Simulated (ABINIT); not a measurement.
Runs of ABINIT 10.8.3 (patched build) on SnSeS. Symmetry: P3m1, No. 156, trigonal system. Conventional cell: a = 3.760 Å, b = 3.760 Å, c = 6.364 Å, α = 90.00°, β = 90.00°, γ = 120.00°. Sn (site symmetry 3m) has 3 S at 2.61 Å and 3 Se at 2.69 Å as nearest neighbours. Around Se (site symmetry 3m) lie 3 Sn at 2.69 Å. S (site symmetry 3m) has 3 Sn at 2.61 Å as nearest neighbours. The cell comes from a database or a generator and needn't be the stable form of this composition.

```csv
task,level,potentials or basis,k mesh,cutoff (eV),smearing,cutoff of the screening (Ha),bands in the sums,wave-function cutoff in the screening (Ha),imaginary frequencies,cutoffs of the response (Ha),mesh quality,gap on the mesh (eV),pressure (GPa),largest force (eV/Å)
single point,LDA,PseudoDojo NC SR LDA v0.4.1 standard,6 × 6 × 3,1088,fermi-dirac 0.05 eV,-,-,-,-,-,not flagged,(a),-2.2,0.08
single point,PBEsol,PseudoDojo NC SR PBEsol v0.4.1 standard,6 × 6 × 3,1061,fermi-dirac 0.05 eV,-,-,-,-,-,not flagged,0.91,-0.6,0.07
effective masses,LDA,PseudoDojo NC SR LDA v0.4.1 standard,6 × 6 × 3,1088,fixed,-,-,-,-,-,not flagged,-,-2.2,0.08
single point,PBEsol,PseudoDojo NC SR PBEsol v0.4.1 standard,6 × 6 × 3,1170,fermi-dirac 0.05 eV,-,-,-,-,-,not flagged,0.91,-0.5,0.07
```

Alike in all rows: no spin polarisation; cell as given.

Task: Fill in the values left out.

Result: (a) 0.83.

Caveats: spin-orbit coupling is left out, which moves the levels of the heavy elements (some runs); an odd mesh through Γ misses points on the zone boundary, where band edges often lie (some runs); this functional lacks dispersion, which binds the layers, so the pressure and a relaxed spacing across them are unreliable (some runs).

A k mesh can miss the band edges, and the runs leave out spin-orbit coupling on Se, Sn.

Not every run made on this cell is shown here.

Timing: 4 timed runs behind this (inputs of 3 atoms) needed 61 s to 4.1 min of wall time each, on 1 to 4 threads or MPI ranks of various AMD EPYC, Arm Neoverse and Intel Xeon processors. Of these: LDA single point, 61 s on 4 MPI ranks; PBEsol single point (2 runs), 96 s to 1.8 min each on one thread. Launch command of the longest: `abinit run.abi > log 2>&1`. The times give a sense of scale, and aren't a controlled comparison. The hosts were shared with other jobs.
